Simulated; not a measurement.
# Ba2H6Os: a Os vacancy

What does a Os vacancy do to the electrons of Ba2H6Os? The defect is relaxed in a supercell and its densities are compared with the perfect crystal's.

Method: DFT PBE, scalar-relativistic, plane waves, PAW.

**1. Starting point**

Symmetry: Fm-3m, No. 225, cubic system. Conventional cell: a = 8.092 Å, b = 8.092 Å, c = 8.092 Å, α = 90.00°, β = 90.00°, γ = 90.00°. Around Ba (site symmetry -43m) lie 12 H at 2.88 Å. H (site symmetry 4mm) has 1 Os at 1.73 Å as nearest neighbours. Around Os (site symmetry m-3m) lie 6 H at 1.73 Å.

As a file:

```
CELL_PARAMETERS angstrom
8.09242 0.00000 0.00000
0.00000 8.09242 0.00000
0.00000 0.00000 8.09242
ATOMIC_POSITIONS crystal
Ba 0.75000 0.75000 0.75000
Ba 0.25000 0.25000 0.75000
Ba 0.25000 0.75000 0.25000
Ba 0.75000 0.25000 0.25000
Ba 0.25000 0.25000 0.25000
Ba 0.75000 0.75000 0.25000
Ba 0.75000 0.25000 0.75000
Ba 0.25000 0.75000 0.75000
H 0.50000 0.50000 0.78592
H 0.00000 0.00000 0.78592
H 0.00000 0.50000 0.28592
H 0.50000 0.00000 0.28592
H 0.50000 0.21408 0.50000
H 0.00000 0.71408 0.50000
H 0.00000 0.21408 0.00000
H 0.50000 0.71408 0.00000
H 0.21408 0.50000 0.50000
H 0.71408 0.00000 0.50000
H 0.71408 0.50000 0.00000
H 0.21408 0.00000 0.00000
H 0.50000 0.50000 0.21408
H 0.00000 0.00000 0.21408
H 0.00000 0.50000 0.71408
H 0.50000 0.00000 0.71408
H 0.50000 0.78592 0.50000
H 0.00000 0.28592 0.50000
H 0.00000 0.78592 0.00000
H 0.50000 0.28592 0.00000
H 0.78592 0.50000 0.50000
H 0.28592 0.00000 0.50000
H 0.28592 0.50000 0.00000
H 0.78592 0.00000 0.00000
Os 0.00000 0.00000 0.00000
Os 0.50000 0.50000 0.00000
Os 0.50000 0.00000 0.50000
Os 0.00000 0.50000 0.50000
```

The runs take a perfect supercell of 36 atoms; the defect goes to fractional position (0.000, 0.000, 0.000).

**2. The perfect supercell**

input.yaml

```yaml
crystal:
  lattice:
    - [8.092416, 0.0, 0.0]
    - [0.0, 8.092416, 0.0]
    - [0.0, 0.0, 8.092416]
  atoms:
    - { symbol: Ba, position: [0.75, 0.75, 0.75] }
    - { symbol: Ba, position: [0.25, 0.25, 0.75] }
    - { symbol: Ba, position: [0.25, 0.75, 0.25] }
    - { symbol: Ba, position: [0.75, 0.25, 0.25] }
    - { symbol: Ba, position: [0.25, 0.25, 0.25] }
    - { symbol: Ba, position: [0.75, 0.75, 0.25] }
    - { symbol: Ba, position: [0.75, 0.25, 0.75] }
    - { symbol: Ba, position: [0.25, 0.75, 0.75] }
    - { symbol: H, position: [0.5, 0.5, 0.785917] }
    - { symbol: H, position: [0.0, 0.0, 0.785917] }
    - { symbol: H, position: [1.0, 0.5, 0.285917] }
    - { symbol: H, position: [0.5, 1.0, 0.285917] }
    - { symbol: H, position: [0.5, 0.214083, 0.5] }
    - { symbol: H, position: [0.0, 0.714083, 0.5] }
    - { symbol: H, position: [1.0, 0.214083, 1.0] }
    - { symbol: H, position: [0.5, 0.714083, 0.0] }
    - { symbol: H, position: [0.214083, 0.5, 0.5] }
    - { symbol: H, position: [0.714083, 0.0, 0.5] }
    - { symbol: H, position: [0.714083, 0.5, 0.0] }
    - { symbol: H, position: [0.214083, 1.0, 1.0] }
    - { symbol: H, position: [0.5, 0.5, 0.214083] }
    - { symbol: H, position: [1.0, 1.0, 0.214083] }
    - { symbol: H, position: [0.0, 0.5, 0.714083] }
    - { symbol: H, position: [0.5, 0.0, 0.714083] }
    - { symbol: H, position: [0.5, 0.785917, 0.5] }
    - { symbol: H, position: [1.0, 0.285917, 0.5] }
    - { symbol: H, position: [0.0, 0.785917, 0.0] }
    - { symbol: H, position: [0.5, 0.285917, 1.0] }
    - { symbol: H, position: [0.785917, 0.5, 0.5] }
    - { symbol: H, position: [0.285917, 1.0, 0.5] }
    - { symbol: H, position: [0.285917, 0.5, 1.0] }
    - { symbol: H, position: [0.785917, 0.0, 0.0] }
    - { symbol: Os, position: [0.0, 0.0, 0.0] }
    - { symbol: Os, position: [0.5, 0.5, 0.0] }
    - { symbol: Os, position: [0.5, 0.0, 0.5] }
    - { symbol: Os, position: [0.0, 0.5, 0.5] }
basis:
  ecutwfc: 420
  fft_grid_basis: typed
kpoints:
  mp_grid: { grid: [2, 2, 2] }
hamiltonian:
  xc: pbe
scf:
  occupations: { method: gaussian, width: 0.05 }
output:
  forces: true
  stress: false
  eigenvalues: true
  bader: false
  write_density: true
  volumetric_format: npy
```

Run with:

```
$ dft run input.yaml --threads 4 --pin off --max-ram 10240MiB --backend cpu --events-out ev --progress --plain --runs-dir out
```

The program printed (excerpt; [...] marks lines left out):

```text
Warning: RAYON_NUM_THREADS=4 ignored (pool sized by the plan → 4); use --threads N
[...]
Pseudopotentials: kind: paw
Pseudopotential: Ba, paw, valence charge 10, recommended cutoff 420 eV (normal), Ba.paw
Pseudopotential: H, paw, valence charge 1, recommended cutoff 420 eV (normal), H.paw
Pseudopotential: Os, paw, valence charge 16, recommended cutoff 420 eV (normal), Os.paw
Functional definition: PBE
[...]
Crystal: 36 atoms, lattice volume = 529.950 Å³
Basis set: ecut = 420 eV, 10395 PW (Γ), exchange–correlation on 120×120×120 points (8 copies of the dense FFT grid, shifted against one another)
Bands: 120, of which v1, the nominal top of the filled ones, is band 84 counted from 1 (83 counted from 0)
[...]
SCF iter   8: F=-93534.730110 eV  HF=-93534.730110 eV  |F-HF|=2.50e-8  |Δ(HF+E_count)|=   1.85e-7  Δρ=1.55e-6  dr2=3.08e-8  ethr=5.95e-11  ⟨swp⟩=10.5  Hψ=2070  notcnv=0
[...]
SCF converged after 8 iterations
Free energy (F): -93534.730110 eV
[...]
E sigma→0 (E₀):  -93534.730110 eV
Fermi energy:    8.284729 eV
[...]
--- Forces (eV/Å), atoms counted from 1 ---
  atom   1  Ba    -0.00000000    -0.00000000     0.00000000
  atom   2  Ba     0.00000000     0.00000000    -0.00000000
  atom   3  Ba    -0.00000000     0.00000000     0.00000000
  atom   4  Ba    -0.00000000     0.00000000     0.00000000
  atom   5  Ba    -0.00000000     0.00000000     0.00000000
  atom   6  Ba    -0.00000000     0.00000000    -0.00000000
  atom   7  Ba     0.00000000    -0.00000000    -0.00000000
  atom   8  Ba    -0.00000000     0.00000000     0.00000000
[...]
--- Band table (eV) ---
[...]
```

Run time: 6.5 s. Hardware: 4 threads of Intel Xeon at 2.70GHz, shared host; peak memory 1.5 GiB.

**3. Relaxing the defect cell**

Atoms within 3.2 Å of the site are nudged at random by about 0.03 Å and given small starting moments, so that symmetry and spin can break.

input.yaml: that of step 2 with these lines changed.

```diff
@@ -15,3 +15,3 @@
     - { symbol: H, position: [0.5, 0.5, 0.785917] }
-    - { symbol: H, position: [0.0, 0.0, 0.785917] }
+    - { symbol: H, position: [-0.0031581191, -0.001714879, 0.7876466405], spin: 0.5 }
     - { symbol: H, position: [1.0, 0.5, 0.285917] }
@@ -20,3 +20,3 @@
     - { symbol: H, position: [0.0, 0.714083, 0.5] }
-    - { symbol: H, position: [1.0, 0.214083, 1.0] }
+    - { symbol: H, position: [1.003690982, 0.2147911184, 0.9981069696], spin: 0.5 }
     - { symbol: H, position: [0.5, 0.714083, 0.0] }
@@ -25,5 +25,5 @@
     - { symbol: H, position: [0.714083, 0.5, 0.0] }
-    - { symbol: H, position: [0.214083, 1.0, 1.0] }
+    - { symbol: H, position: [0.2116121408, 1.0010506469, 1.0044744629], spin: 0.5 }
     - { symbol: H, position: [0.5, 0.5, 0.214083] }
-    - { symbol: H, position: [1.0, 1.0, 0.214083] }
+    - { symbol: H, position: [0.9956741656, 1.00313494, 0.2168520463], spin: 0.5 }
     - { symbol: H, position: [0.0, 0.5, 0.714083] }
@@ -32,3 +32,3 @@
     - { symbol: H, position: [1.0, 0.285917, 0.5] }
-    - { symbol: H, position: [0.0, 0.785917, 0.0] }
+    - { symbol: H, position: [-0.0007483163, 0.7884157689, 0.0049921897], spin: 0.5 }
     - { symbol: H, position: [0.5, 0.285917, 1.0] }
@@ -37,4 +37,3 @@
     - { symbol: H, position: [0.285917, 0.5, 1.0] }
-    - { symbol: H, position: [0.785917, 0.0, 0.0] }
-    - { symbol: Os, position: [0.0, 0.0, 0.0] }
+    - { symbol: H, position: [0.7893206861, 0.0021785923, 0.0044351579], spin: 0.5 }
     - { symbol: Os, position: [0.5, 0.5, 0.0] }
@@ -42,2 +41,4 @@
     - { symbol: Os, position: [0.0, 0.5, 0.5] }
+magnetization:
+  spin_polarized: true
 basis:
@@ -54,5 +55,10 @@
   stress: false
-  eigenvalues: true
+  eigenvalues: false
   bader: false
-  write_density: true
+  write_density: false
   volumetric_format: npy
+  populations: true
+relax:
+  adjacent_minimum: "off"
+  max_steps: 30
+  f_tol: 0.05
```

Run with:

```
$ dft run input.yaml --threads 4 --pin off --max-ram 10240MiB --backend cpu --events-out ev --progress --plain --runs-dir out
```

The program printed (excerpt; [...] marks lines left out):

```text
settings of this run that can trade accuracy for cost: output.eigenvalues: false. Do not mix this run's numbers with those of runs without the same settings; the input reference describes each key
Warning: RAYON_NUM_THREADS=4 ignored (pool sized by the plan → 4); use --threads N
[...]
Pseudopotentials: kind: paw
Pseudopotential: Ba, paw, valence charge 10, recommended cutoff 420 eV (normal), Ba.paw
[...]
    26      H      1.6365     0.0414
    27      H      1.3839    -0.0059
    28      H      1.3767    -0.0069
    29      H      1.3839    -0.0059
    30      H      1.3839    -0.0059
    31      H      1.6365     0.0414
    32     Os     15.9300     0.6278
    33     Os     15.9300     0.6277
    34     Os     15.9299     0.6278
  spilling = 0.014797 (of n_electrons = 152.000000)
settings of this run that can trade accuracy for cost: output.eigenvalues: false. Do not mix this run's numbers with those of runs without the same settings; the input reference describes each key
```

Wall time 1.8 min (4 threads of Intel Xeon at 2.70GHz, shared host); peak memory 2 GiB.

```
step  energy from step 1 (eV)  largest force component (eV/Å)
   1                    0.000                           0.370
   2                   -0.561                           0.573
   3                   -1.037                           0.312
   4                   -1.254                           0.082
   5                   -1.267                           0.018
```

(Part 1 of 4 ends here.)
